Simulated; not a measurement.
# HfHBr3: a trial structure relaxed, part 2 of 2

Where does this trial cell of HfHBr3 go when cell and atoms are let free?

DFT PBE, scalar-relativistic, plane waves, PAW.

## Step 4: Final relaxation

The end of the coarse run is made exact in the group found at a tolerance of 0.06 Å and reduced to its primitive cell.

The input, input.yaml:

```yaml
crystal:
  lattice:
    - [4.5919053795, 0.0, 0.0]
    - [0.0, 4.5919053795, 0.0]
    - [0.0, 0.0, 4.5919053795]
  atoms:
    - { symbol: Hf, position: [0.0, 0.0, 0.0] }
    - { symbol: H, position: [0.5, 0.5, 0.5] }
    - { symbol: Br, position: [0.5, 0.5, 0.0] }
    - { symbol: Br, position: [0.5, 0.0, 0.5] }
    - { symbol: Br, position: [0.0, 0.5, 0.5] }
basis:
  ecutwfc: 420
kpoints:
  mp_grid: { grid: [8, 8, 8] }
hamiltonian:
  xc: pbe
scf:
  occupations: { method: gaussian, width: 0.1 }
output:
  forces: true
  stress: true
  eigenvalues: true
relax:
  adjacent_minimum: "off"
  f_tol: 0.01
  max_steps: 80
  cell: { stress_tol: 0.05 }
```

Started as:

```
$ dft run input.yaml --threads 1 --pin off --max-ram 2560MiB --backend cpu --events-out ev --progress --plain --runs-dir out
```

The log of the run (excerpt; [...] marks lines left out):

```text
Warning: RAYON_NUM_THREADS=1 ignored (pool sized by the plan → 1); use --threads N
[...]
Pseudopotentials: kind: paw
Pseudopotential: Hf, paw, valence charge 26, recommended cutoff 420 eV (normal), Hf.paw
Pseudopotential: H, paw, valence charge 1, recommended cutoff 420 eV (normal), H.paw
Pseudopotential: Br, paw, valence charge 7, recommended cutoff 420 eV (normal), Br.paw
Functional definition: PBE
[...]
Crystal: 5 atoms, lattice volume = 96.823 Å³
Basis set: ecut = 420 eV, 1863 PW (Γ), exchange–correlation on 64×64×64 points (8 copies of the dense FFT grid, shifted against one another)
Bands: 29, of which v1, the nominal top of the filled ones, is band 24 counted from 1 (23 counted from 0)
Symmetry: 48 space group operations
Space group: Pm-3m (ITA 221), of the structure as read, at distance tolerance 4.6e-5 Å
k-points: 35 of 512
[...]
  P = ⅓ Tr σ = -0.0012 GPa (-0.012 kbar)
--- Band table (eV; the first three rows and the last of 35) ---
[...]
--- Relaxed structure (3 steps of the walk, 3 accepted, 1 SCFs on fresh bases) ---
  F+E_penalty+E_count = -24084.86471628 eV   max|allowed force component| = 1.536e-29 eV/Å   (the final SCF, on the basis selected at the relaxed cell)
  cell:  # Å, volume = 96.4489 Å³
    - [4.585983534535991, -2.5679065925163148e-34, 3.209883240645393e-35]
    - [-3.5308715647099323e-34, 4.585983534535991, -3.209883240645393e-35]
    - [-3.209883240645393e-35, -3.209883240645393e-35, 4.585983534535991]
  atoms:
    - { symbol: Hf, position: [1.2582554202802433e-35, -5.0242837962363045e-37, -1.0048567592495256e-36] }
    - { symbol: H, position: [0.5000000000000001, 0.5000000000000001, 0.5000000000000001] }
    - { symbol: Br, position: [0.5000000000000001, 0.5000000000000001, 8.737884862154814e-38] }
    - { symbol: Br, position: [0.5000000000000001, 1.135925032187344e-36, 0.5000000000000001] }
    - { symbol: Br, position: [-2.271850064475599e-36, 0.5000000000000001, 0.5000000000000001] }
```

Wall time 57 s (1 thread of Intel Xeon at 2.50GHz (Skylake/Cascade Lake), shared host); peak memory 0.44 GiB.

Relaxation path:

| step | E - E(step 1) (eV/cell) | largest force component (eV/Å) | pressure (GPa) | volume (Å³) |
| --- | --- | --- | --- | --- |
| 1 | 0.0000 | 0.0000 | -0.22 | 96.82 |
| 2 | -0.0003 | 0.0000 | 0.16 | 96.18 |
| 3 | -0.0003 | 0.0000 | 0.00 | 96.45 |
| 4 | -0.0003 | 0.0000 | 0.00 | 96.45 |

Step 1 is the start. Step 4 repeats the geometry before it on a plane-wave basis chosen anew for that cell, so its energy need not be comparable with the rows above.

|  | before | after | change |
| --- | --- | --- | --- |
| a (Å) | 4.592 | 4.586 | -0.1 % |
| b (Å) | 4.592 | 4.586 | -0.1 % |
| c (Å) | 4.592 | 4.586 | -0.1 % |
| volume (Å³/atom) | 19.36 | 19.29 | -0.4 % |
| shortest distance (Å) | 2.296 | 2.293 | -0.1 % |
| space group (0.01 Å) | Pm-3m | Pm-3m | same |

The run keeps the 48 symmetry operations of the start, so it could not have lowered the symmetry.

## Step 5: Summary of results

What follows sums up all 2 parts. Changes of volume or cell count from the first structure of part 1.

```
                                                              quantity                                                                      value
                                symmetry at the end (tolerance 0.05 Å)                                                space group Pm-3m (No. 221)
                                                     conventional cell  a = 4.586 Å, b = 4.586 Å, c = 4.586 Å, α = 90.00°, β = 90.00°, γ = 90.00°
                                                                volume                                                              19.29 Å³/atom
energy over the elements (uncorrected; H, N, O, F and Cl as molecules)                                                              +0.38 eV/atom
                                                       gap on the mesh                                                               none (metal)
```

The space group Pm-3m (No. 221) is kept, and the volume per atom shrinks by 26.8 % from the first guess. With a positive formation energy it can't be a ground state. No finished test with a distortion of lower symmetry is shown, so the end may be a saddle point. The runs treat Hf without spin-orbit coupling.
